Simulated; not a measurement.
# AlF₂H₅Si (built from SMILES [F][AlH][F].[SiH4]): search for a transition state, part 3 of 4

Gaussian basis; PBE0-D4. The steps go on from the part before.

**7. Relaxing after a step of 0.30 Å one way along the mode**

File downa/in.yaml:

```yaml
crystal:
  periodic: [false, false, false]
  atoms:
    - {symbol: Al, position_ang: [-1.267926, 0.076630, -0.026192]}
    - {symbol: H, position_ang: [-0.841197, -1.090024, 1.356921]}
    - {symbol: F, position_ang: [-2.031984, -0.690050, -1.140005]}
    - {symbol: F, position_ang: [-1.906350, 1.405239, 0.759218]}
    - {symbol: H, position_ang: [-0.271245, -0.831020, 1.041700]}
    - {symbol: Si, position_ang: [1.217136, 0.225097, -0.405985]}
    - {symbol: H, position_ang: [1.950427, 0.815051, 0.756379]}
    - {symbol: H, position_ang: [1.201847, 1.148154, -1.545476]}
    - {symbol: H, position_ang: [1.949190, -1.058976, -0.796460]}
basis:
  gaussian: {orbitals: def2-TZVP}
hamiltonian: {xc: pbe0, dispersion: d4}
relax: {f_tol: 0.005, max_steps: 200}
```

Started as:

```bash
$ dft run in.yaml --threads 4 --pin off --events-out ev --progress --plain --max-ram 9574MiB
```

Log:

```text
Functional definition: PBE0
  name "PBE0"
  cite "Adamo & Barone, J. Chem. Phys. 110, 6158 (1999) doi:10.1063/1.478522"
  cite "Perdew, Burke & Ernzerhof, Phys. Rev. Lett. 77, 3865 (1996) doi:10.1103/PhysRevLett.77.3865"
  parent pbe
  parameter a = 0.25
  parameter kappa = 0.804
  parameter beta = 0.06672455060314922
  exchange = (1 - a)*pbe_x(kappa = kappa, mu = beta*pi^2/3) + a*exact_x
  correlation = pbe_c(beta = beta)
1079 factors; their error is unknown
mean field evaluation 1: about -19979.0926 eV, gradient 5.2e1 eV
mean field evaluation 2: about -19972.8113 eV, gradient 8.7e1 eV
mean field evaluation 4: about -19983.0440 eV, gradient 2.4e0 eV
mean field evaluation 8: about -19983.0526 eV, gradient 1.5e-2 eV
mean field evaluation 16: about -19983.1176 eV, gradient 3.8e-5 eV
mean field -19983.11762803 eV, -734.3660277866 hartree, gradient 3.8e-5 eV, S^2 0.000000; 0 other end points of the search recorded, 0 dependent functions left out
the calculation of the forces begins
reference -19983.11766412 eV, -734.3660291129 hartree; 25, 25 occupied and 141, 141 virtual orbitals, 1079 factors
relax step   1: F+E_penalty+E_count = -19983.24977809 eV  Δ(F+E_penalty+E_count) = +0.000e0 eV  max|allowed force component| = 3.415e0 eV/Å  Δτ_max = 0.0000 Å  (25 SCF iters, accepted)
these checks for a lower state are left out or cut short: starts, cluster_reference, orbital_swaps, neighbouring_geometries, increment
1079 factors; their error is unknown
mean field -19983.96547582 eV, -734.3971856179 hartree, gradient 2.0e-5 eV, S^2 0.000000; 0 other end points of the search recorded, 0 dependent functions left out
the calculation of the forces begins
reference -19983.96551151 eV, -734.3971869297 hartree; 25, 25 occupied and 141, 141 virtual orbitals, 1079 factors
relax step   2: F+E_penalty+E_count = -19984.09588435 eV  Δ(F+E_penalty+E_count) = -8.461e-1 eV  max|allowed force component| = 1.624e0 eV/Å  Δτ_max = 0.1916 Å  (33 SCF iters, accepted)
these checks for a lower state are left out or cut short: starts, cluster_reference, orbital_swaps, neighbouring_geometries, increment
1079 factors; their error is unknown
mean field -19984.20432496 eV, -734.4059631622 hartree, gradient 2.7e-5 eV, S^2 0.000000; 0 other end points of the search recorded, 0 dependent functions left out
the calculation of the forces begins
reference -19984.20436066 eV, -734.4059644740 hartree; 25, 25 occupied and 141, 141 virtual orbitals, 1079 factors
relax step   3: F+E_penalty+E_count = -19984.33287870 eV  Δ(F+E_penalty+E_count) = -2.370e-1 eV  max|allowed force component| = 9.352e-1 eV/Å  Δτ_max = 0.1947 Å  (28 SCF iters, accepted)
these checks for a lower state are left out or cut short: starts, cluster_reference, orbital_swaps, neighbouring_geometries, increment
1079 factors; their error is unknown
mean field evaluation 32: about -19983.7700 eV, gradient 1.1e1 eV
mean field -19984.23441390 eV, -734.4070689101 hartree, gradient 8.7e-6 eV, S^2 0.000000; 0 other end points of the search recorded, 0 dependent functions left out
the calculation of the forces begins
reference -19984.23444951 eV, -734.4070702190 hartree; 25, 25 occupied and 141, 141 virtual orbitals, 1079 factors
relax step   4: F+E_penalty+E_count = -19984.36299422 eV  Δ(F+E_penalty+E_count) = -3.012e-2 eV  max|allowed force component| = 8.334e-1 eV/Å  Δτ_max = 0.1899 Å  (32 SCF iters, accepted)
these checks for a lower state are left out or cut short: starts, cluster_reference, orbital_swaps, neighbouring_geometries, increment
1079 factors; their error is unknown
mean field -19984.31079386 eV, -734.4098758220 hartree, gradient 9.4e-6 eV, S^2 0.000000; 0 other end points of the search recorded, 0 dependent functions left out
the calculation of the forces begins
reference -19984.31082954 eV, -734.4098771334 hartree; 25, 25 occupied and 141, 141 virtual orbitals, 1079 factors
relax step   5: F+E_penalty+E_count = -19984.43968737 eV  Δ(F+E_penalty+E_count) = -7.669e-2 eV  max|allowed force component| = 1.710e-1 eV/Å  Δτ_max = 0.1999 Å  (29 SCF iters, accepted)
these checks for a lower state are left out or cut short: starts, cluster_reference, orbital_swaps, neighbouring_geometries, increment
1079 factors; their error is unknown
mean field -19984.31321591 eV, -734.4099648306 hartree, gradient 9.3e-6 eV, S^2 0.000000; 0 other end points of the search recorded, 0 dependent functions left out
the calculation of the forces begins
reference -19984.31325157 eV, -734.4099661411 hartree; 25, 25 occupied and 141, 141 virtual orbitals, 1079 factors
relax step   6: F+E_penalty+E_count = -19984.44211666 eV  Δ(F+E_penalty+E_count) = -2.429e-3 eV  max|allowed force component| = 3.875e-1 eV/Å  Δτ_max = 0.0670 Å  (28 SCF iters, accepted)
these checks for a lower state are left out or cut short: starts, cluster_reference, orbital_swaps, neighbouring_geometries, increment
1079 factors; their error is unknown
mean field -19984.31925457 eV, -734.4101867472 hartree, gradient 9.2e-6 eV, S^2 0.000000; 0 other end points of the search recorded, 0 dependent functions left out
the calculation of the forces begins
reference -19984.31929029 eV, -734.4101880601 hartree; 25, 25 occupied and 141, 141 virtual orbitals, 1079 factors
relax step   7: F+E_penalty+E_count = -19984.44859157 eV  Δ(F+E_penalty+E_count) = -6.475e-3 eV  max|allowed force component| = 2.017e-1 eV/Å  Δτ_max = 0.0675 Å  (28 SCF iters, accepted)
these checks for a lower state are left out or cut short: starts, cluster_reference, orbital_swaps, neighbouring_geometries, increment
1079 factors; their error is unknown
mean field evaluation 64: about -19984.3213 eV, gradient 1.9e-5 eV
mean field -19984.32131720 eV, -734.4102625475 hartree, gradient 2.1e-5 eV, S^2 0.000000; 0 other end points of the search recorded, 0 dependent functions left out
the calculation of the forces begins
reference -19984.32135296 eV, -734.4102638616 hartree; 25, 25 occupied and 141, 141 virtual orbitals, 1079 factors
relax step   8: F+E_penalty+E_count = -19984.45065528 eV  Δ(F+E_penalty+E_count) = -2.064e-3 eV  max|allowed force component| = 9.216e-2 eV/Å  Δτ_max = 0.0327 Å  (27 SCF iters, accepted)
these checks for a lower state are left out or cut short: starts, cluster_reference, orbital_swaps, neighbouring_geometries, increment
1079 factors; their error is unknown
mean field -19984.32283267 eV, -734.4103182401 hartree, gradient 2.5e-5 eV, S^2 0.000000; 0 other end points of the search recorded, 0 dependent functions left out
the calculation of the forces begins
reference -19984.32286852 eV, -734.4103195574 hartree; 25, 25 occupied and 141, 141 virtual orbitals, 1079 factors
relax step   9: F+E_penalty+E_count = -19984.45205265 eV  Δ(F+E_penalty+E_count) = -1.397e-3 eV  max|allowed force component| = 1.764e-1 eV/Å  Δτ_max = 0.0801 Å  (26 SCF iters, accepted)
these checks for a lower state are left out or cut short: starts, cluster_reference, orbital_swaps, neighbouring_geometries, increment
1079 factors; their error is unknown
mean field -19984.32397905 eV, -734.4103603689 hartree, gradient 8.8e-6 eV, S^2 0.000000; 0 other end points of the search recorded, 0 dependent functions left out
the calculation of the forces begins
reference -19984.32401487 eV, -734.4103616853 hartree; 25, 25 occupied and 141, 141 virtual orbitals, 1079 factors
relax step  10: F+E_penalty+E_count = -19984.45317402 eV  Δ(F+E_penalty+E_count) = -1.121e-3 eV  max|allowed force component| = 9.765e-2 eV/Å  Δτ_max = 0.0207 Å  (28 SCF iters, accepted)
these checks for a lower state are left out or cut short: starts, cluster_reference, orbital_swaps, neighbouring_geometries, increment
1079 factors; their error is unknown
mean field -19984.32998060 eV, -734.4105809218 hartree, gradient 2.2e-5 eV, S^2 0.000000; 0 other end points of the search recorded, 0 dependent functions left out
the calculation of the forces begins
reference -19984.33001636 eV, -734.4105822359 hartree; 25, 25 occupied and 141, 141 virtual orbitals, 1079 factors
relax step  11: F+E_penalty+E_count = -19984.45890460 eV  Δ(F+E_penalty+E_count) = -5.731e-3 eV  max|allowed force component| = 5.316e-2 eV/Å  Δτ_max = 0.2000 Å  (27 SCF iters, accepted)
these checks for a lower state are left out or cut short: starts, cluster_reference, orbital_swaps, neighbouring_geometries, increment
1079 factors; their error is unknown
mean field -19984.32989677 eV, -734.4105778409 hartree, gradient 2.6e-5 eV, S^2 0.000000; 0 other end points of the search recorded, 0 dependent functions left out
the calculation of the forces begins
reference -19984.32993253 eV, -734.4105791551 hartree; 25, 25 occupied and 141, 141 virtual orbitals, 1079 factors
relax step  12: F+E_penalty+E_count = -19984.45882654 eV  Δ(F+E_penalty+E_count) = +7.806e-5 eV  max|allowed force component| = 1.010e-1 eV/Å  Δτ_max = 0.0338 Å  (27 SCF iters, rejected (line search))
these checks for a lower state are left out or cut short: starts, cluster_reference, orbital_swaps, neighbouring_geometries, increment
1079 factors; their error is unknown
mean field evaluation 96: about -19984.2636 eV, gradient 3.9e-1 eV
mean field -19984.33073572 eV, -734.4106086718 hartree, gradient 8.7e-6 eV, S^2 0.000000; 0 other end points of the search recorded, 0 dependent functions left out
the calculation of the forces begins
reference -19984.33077148 eV, -734.4106099861 hartree; 25, 25 occupied and 141, 141 virtual orbitals, 1079 factors
relax step  13: F+E_penalty+E_count = -19984.45967394 eV  Δ(F+E_penalty+E_count) = -7.693e-4 eV  max|allowed force component| = 3.265e-2 eV/Å  Δτ_max = 0.0165 Å  (29 SCF iters, accepted)
these checks for a lower state are left out or cut short: starts, cluster_reference, orbital_swaps, neighbouring_geometries, increment
1079 factors; their error is unknown
mean field -19984.33255389 eV, -734.4106754883 hartree, gradient 8.8e-6 eV, S^2 0.000000; 0 other end points of the search recorded, 0 dependent functions left out
the calculation of the forces begins
reference -19984.33258963 eV, -734.4106768018 hartree; 25, 25 occupied and 141, 141 virtual orbitals, 1079 factors
relax step  14: F+E_penalty+E_count = -19984.46143289 eV  Δ(F+E_penalty+E_count) = -1.759e-3 eV  max|allowed force component| = 1.046e-2 eV/Å  Δτ_max = 0.0823 Å  (27 SCF iters, accepted)
these checks for a lower state are left out or cut short: starts, cluster_reference, orbital_swaps, neighbouring_geometries, increment
1079 factors; their error is unknown
mean field -19984.32749260 eV, -734.4104894892 hartree, gradient 9.3e-6 eV, S^2 0.000000; 0 other end points of the search recorded, 0 dependent functions left out
the calculation of the forces begins
reference -19984.32752830 eV, -734.4104908013 hartree; 25, 25 occupied and 141, 141 virtual orbitals, 1079 factors
relax step  15: F+E_penalty+E_count = -19984.45622874 eV  Δ(F+E_penalty+E_count) = +5.204e-3 eV  max|allowed force component| = 2.610e-1 eV/Å  Δτ_max = 0.0954 Å  (28 SCF iters, rejected (line search))
these checks for a lower state are left out or cut short: starts, cluster_reference, orbital_swaps, neighbouring_geometries, increment
1079 factors; their error is unknown
mean field -19984.33318619 eV, -734.4106987249 hartree, gradient 8.8e-6 eV, S^2 0.000000; 0 other end points of the search recorded, 0 dependent functions left out
the calculation of the forces begins
reference -19984.33322192 eV, -734.4107000381 hartree; 25, 25 occupied and 141, 141 virtual orbitals, 1079 factors
relax step  16: F+E_penalty+E_count = -19984.46202529 eV  Δ(F+E_penalty+E_count) = -5.924e-4 eV  max|allowed force component| = 1.772e-2 eV/Å  Δτ_max = 0.0476 Å  (27 SCF iters, accepted)
these checks for a lower state are left out or cut short: starts, cluster_reference, orbital_swaps, neighbouring_geometries, increment
1079 factors; their error is unknown
mean field evaluation 128: about -19984.3237 eV, gradient 3.6e-4 eV
mean field -19984.32370277 eV, -734.4103502156 hartree, gradient 8.8e-6 eV, S^2 0.000000; 0 other end points of the search recorded, 0 dependent functions left out
the calculation of the forces begins
reference -19984.32373846 eV, -734.4103515272 hartree; 25, 25 occupied and 141, 141 virtual orbitals, 1079 factors
relax step  17: F+E_penalty+E_count = -19984.45199993 eV  Δ(F+E_penalty+E_count) = +1.003e-2 eV  max|allowed force component| = 5.994e-1 eV/Å  Δτ_max = 0.0661 Å  (27 SCF iters, rejected (line search))
these checks for a lower state are left out or cut short: starts, cluster_reference, orbital_swaps, neighbouring_geometries, increment
1079 factors; their error is unknown
mean field -19984.33355706 eV, -734.4107123543 hartree, gradient 8.8e-6 eV, S^2 0.000000; 0 other end points of the search recorded, 0 dependent functions left out
the calculation of the forces begins
reference -19984.33359280 eV, -734.4107136674 hartree; 25, 25 occupied and 141, 141 virtual orbitals, 1079 factors
relax step  18: F+E_penalty+E_count = -19984.46231732 eV  Δ(F+E_penalty+E_count) = -2.920e-4 eV  max|allowed force component| = 7.978e-3 eV/Å  Δτ_max = 0.0330 Å  (29 SCF iters, accepted)
these checks for a lower state are left out or cut short: starts, cluster_reference, orbital_swaps, neighbouring_geometries, increment
1079 factors; their error is unknown
mean field -19984.33376143 eV, -734.4107198647 hartree, gradient 8.8e-6 eV, S^2 0.000000; 0 other end points of the search recorded, 0 dependent functions left out
the calculation of the forces begins
reference -19984.33379716 eV, -734.4107211777 hartree; 25, 25 occupied and 141, 141 virtual orbitals, 1079 factors
relax step  19: F+E_penalty+E_count = -19984.46247778 eV  Δ(F+E_penalty+E_count) = -1.605e-4 eV  max|allowed force component| = 3.503e-2 eV/Å  Δτ_max = 0.0371 Å  (27 SCF iters, accepted)
these checks for a lower state are left out or cut short: starts, cluster_reference, orbital_swaps, neighbouring_geometries, increment
1079 factors; their error is unknown
mean field -19984.33375083 eV, -734.4107194750 hartree, gradient 8.8e-6 eV, S^2 0.000000; 0 other end points of the search recorded, 0 dependent functions left out
the calculation of the forces begins
reference -19984.33378655 eV, -734.4107207879 hartree; 25, 25 occupied and 141, 141 virtual orbitals, 1079 factors
relax step  20: F+E_penalty+E_count = -19984.46241619 eV  Δ(F+E_penalty+E_count) = +6.159e-5 eV  max|allowed force component| = 9.112e-2 eV/Å  Δτ_max = 0.0376 Å  (27 SCF iters, rejected (line search))
these checks for a lower state are left out or cut short: starts, cluster_reference, orbital_swaps, neighbouring_geometries, increment
1079 factors; their error is unknown
mean field -19984.33384075 eV, -734.4107227797 hartree, gradient 2.2e-5 eV, S^2 0.000000; 0 other end points of the search recorded, 0 dependent functions left out
the calculation of the forces begins
reference -19984.33387648 eV, -734.4107240925 hartree; 25, 25 occupied and 141, 141 virtual orbitals, 1079 factors
relax step  21: F+E_penalty+E_count = -19984.46253032 eV  Δ(F+E_penalty+E_count) = -5.254e-5 eV  max|allowed force component| = 1.522e-2 eV/Å  Δτ_max = 0.0105 Å  (27 SCF iters, accepted)
these checks for a lower state are left out or cut short: starts, cluster_reference, orbital_swaps, neighbouring_geometries, increment
1079 factors; their error is unknown
mean field evaluation 160: about -19984.2671 eV, gradient 2.2e-4 eV
mean field -19984.33396375 eV, -734.4107272997 hartree, gradient 2.2e-5 eV, S^2 0.000000; 0 other end points of the search recorded, 0 dependent functions left out
the calculation of the forces begins
reference -19984.33399947 eV, -734.4107286124 hartree; 25, 25 occupied and 141, 141 virtual orbitals, 1079 factors
relax step  22: F+E_penalty+E_count = -19984.46265502 eV  Δ(F+E_penalty+E_count) = -1.247e-4 eV  max|allowed force component| = 3.091e-3 eV/Å  Δτ_max = 0.0194 Å  (27 SCF iters, accepted)
these checks for a lower state are left out or cut short: starts, cluster_reference, orbital_swaps, neighbouring_geometries, increment
1079 factors; their error is unknown
mean field -19984.33396852 eV, -734.4107274750 hartree, gradient 2.1e-5 eV, S^2 0.000000; 0 other end points of the search recorded, 0 dependent functions left out
the calculation of the forces begins
reference -19984.33400423 eV, -734.4107287875 hartree; 25, 25 occupied and 141, 141 virtual orbitals, 1079 factors
relax step  23: F+E_penalty+E_count = -19984.46263984 eV  Δ(F+E_penalty+E_count) = +1.518e-5 eV  max|allowed force component| = 4.473e-2 eV/Å  Δτ_max = 0.0250 Å  (27 SCF iters, rejected (line search))
these checks for a lower state are left out or cut short: starts, cluster_reference, orbital_swaps, neighbouring_geometries, increment
1079 factors; their error is unknown
mean field -19984.33399999 eV, -734.4107286314 hartree, gradient 7.8e-6 eV, S^2 0.000000; 0 other end points of the search recorded, 0 dependent functions left out
the calculation of the forces begins
reference -19984.33403570 eV, -734.4107299440 hartree; 25, 25 occupied and 141, 141 virtual orbitals, 1079 factors
relax step  24: F+E_penalty+E_count = -19984.46268107 eV  Δ(F+E_penalty+E_count) = -2.605e-5 eV  max|allowed force component| = 1.157e-2 eV/Å  Δτ_max = 0.0123 Å  (21 SCF iters, accepted)
these checks for a lower state are left out or cut short: starts, cluster_reference, orbital_swaps, neighbouring_geometries, increment
1079 factors; their error is unknown
mean field -19984.33401562 eV, -734.4107292059 hartree, gradient 7.8e-5 eV, S^2 0.000000; 0 other end points of the search recorded, 0 dependent functions left out
the calculation of the forces begins
reference -19984.33405133 eV, -734.4107305184 hartree; 25, 25 occupied and 141, 141 virtual orbitals, 1079 factors
relax step  25: F+E_penalty+E_count = -19984.46269050 eV  Δ(F+E_penalty+E_count) = -9.435e-6 eV  max|allowed force component| = 1.879e-2 eV/Å  Δτ_max = 0.0087 Å  (19 SCF iters, accepted)
these checks for a lower state are left out or cut short: starts, cluster_reference, orbital_swaps, neighbouring_geometries, increment
1079 factors; their error is unknown
mean field -19984.33402541 eV, -734.4107295657 hartree, gradient 6.0e-5 eV, S^2 0.000000; 0 other end points of the search recorded, 0 dependent functions left out
the calculation of the forces begins
reference -19984.33406113 eV, -734.4107308782 hartree; 25, 25 occupied and 141, 141 virtual orbitals, 1079 factors
relax step  26: F+E_penalty+E_count = -19984.46270029 eV  Δ(F+E_penalty+E_count) = -9.790e-6 eV  max|allowed force component| = 1.539e-2 eV/Å  Δτ_max = 0.0046 Å  (19 SCF iters, accepted)
these checks for a lower state are left out or cut short: starts, cluster_reference, orbital_swaps, neighbouring_geometries, increment
1079 factors; their error is unknown
mean field evaluation 192: about -19984.3340 eV, gradient 1.6e-5 eV
mean field -19984.33401726 eV, -734.4107292663 hartree, gradient 1.6e-5 eV, S^2 0.000000; 0 other end points of the search recorded, 0 dependent functions left out
the calculation of the forces begins
reference -19984.33405298 eV, -734.4107305788 hartree; 25, 25 occupied and 141, 141 virtual orbitals, 1079 factors
relax step  27: F+E_penalty+E_count = -19984.46270130 eV  Δ(F+E_penalty+E_count) = -1.012e-6 eV  max|allowed force component| = 8.761e-3 eV/Å  Δτ_max = 0.0103 Å  (21 SCF iters, accepted)
these checks for a lower state are left out or cut short: starts, cluster_reference, orbital_swaps, neighbouring_geometries, increment
1079 factors; their error is unknown
mean field -19984.33403269 eV, -734.4107298333 hartree, gradient 7.3e-6 eV, S^2 0.000000; 0 other end points of the search recorded, 0 dependent functions left out
the calculation of the forces begins
reference -19984.33406841 eV, -734.4107311459 hartree; 25, 25 occupied and 141, 141 virtual orbitals, 1079 factors
relax step  28: F+E_penalty+E_count = -19984.46271539 eV  Δ(F+E_penalty+E_count) = -1.409e-5 eV  max|allowed force component| = 2.533e-3 eV/Å  Δτ_max = 0.0035 Å  (21 SCF iters, accepted)
1079 factors; their error is unknown
mean field -19984.33403269 eV, -734.4107298333 hartree, gradient 7.4e-6 eV, S^2 0.000000; 1 other end points of the search recorded, 0 dependent functions left out
the calculation of the forces begins
reference -19984.33406841 eV, -734.4107311459 hartree; 25, 25 occupied and 141, 141 virtual orbitals, 1079 factors
Total energy: -19984.46275111 eV, -734.4154601478 hartree
Atom 0 at    -1.034329     0.211317    -0.195612 Å, force     0.000121     0.001935     0.002533 eV/Å
Atom 1 at    -1.039505    -0.980048     1.847845 Å, force    -0.000070     0.001231    -0.000211 eV/Å
Atom 2 at    -1.943479    -0.884400    -1.024840 Å, force    -0.000479    -0.001194    -0.000497 eV/Å
Atom 3 at    -1.835323     1.286369     0.762413 Å, force     0.000769    -0.000377    -0.000956 eV/Å
Atom 4 at    -1.068160    -1.561028     1.369064 Å, force    -0.000167    -0.001870    -0.000362 eV/Å
Atom 5 at     1.346771     0.443197    -0.619988 Å, force     0.000205     0.001649    -0.001954 eV/Å
Atom 6 at     2.042544     0.976847     0.582421 Å, force    -0.000401    -0.000366    -0.000630 eV/Å
Atom 7 at     1.584350     1.380725    -1.751756 Å, force     0.000167    -0.001605     0.001795 eV/Å
Atom 8 at     1.947029    -0.872878    -0.969448 Å, force    -0.000143     0.000597     0.000282 eV/Å
Dipole moment:     0.319971    -0.124956     0.132361 e Å
```

Run time: 50 s. Hardware: 4 threads of Arm Neoverse V2, shared host.

Step by step: (the energy doesn't fall at every step)

```csv
step,energy from step 1 (eV),largest force component (eV/Å)
1,0.0000,3.4148
2,-0.8461,1.6236
3,-1.0831,0.9352
4,-1.1132,0.8334
5,-1.1899,0.1710
6,-1.1923,0.3875
7,-1.1988,0.2017
8,-1.2009,0.0922
9,-1.2023,0.1764
10,-1.2034,0.0977
11,-1.2091,0.0532
12,-1.2090,0.1010
13,-1.2099,0.0327
14,-1.2117,0.0105
15,-1.2065,0.2610
16,-1.2122,0.0177
17,-1.2022,0.5994
18,-1.2125,0.0080
19,-1.2127,0.0350
20,-1.2126,0.0911
21,-1.2128,0.0152
22,-1.2129,0.0031
23,-1.2129,0.0447
24,-1.2129,0.0116
25,-1.2129,0.0188
26,-1.2129,0.0154
27,-1.2129,0.0088
28,-1.2129,0.0025
```

Distances of close pairs at the start and the end, largest changes first:

```csv
bond,before (Å),after (Å),change (Å)
Al1–H5,1.720,2.364,+0.645
Al1–H2,1.859,2.365,+0.506
Al1–F3,1.553,1.648,+0.095
Al1–Si6,2.518,2.430,-0.089
H2–H5,0.701,0.753,+0.052
Si6–H9,1.529,1.488,-0.041
Al1–F4,1.670,1.648,-0.022
Si6–H8,1.467,1.489,+0.022
```

[end of part 3 of 4]
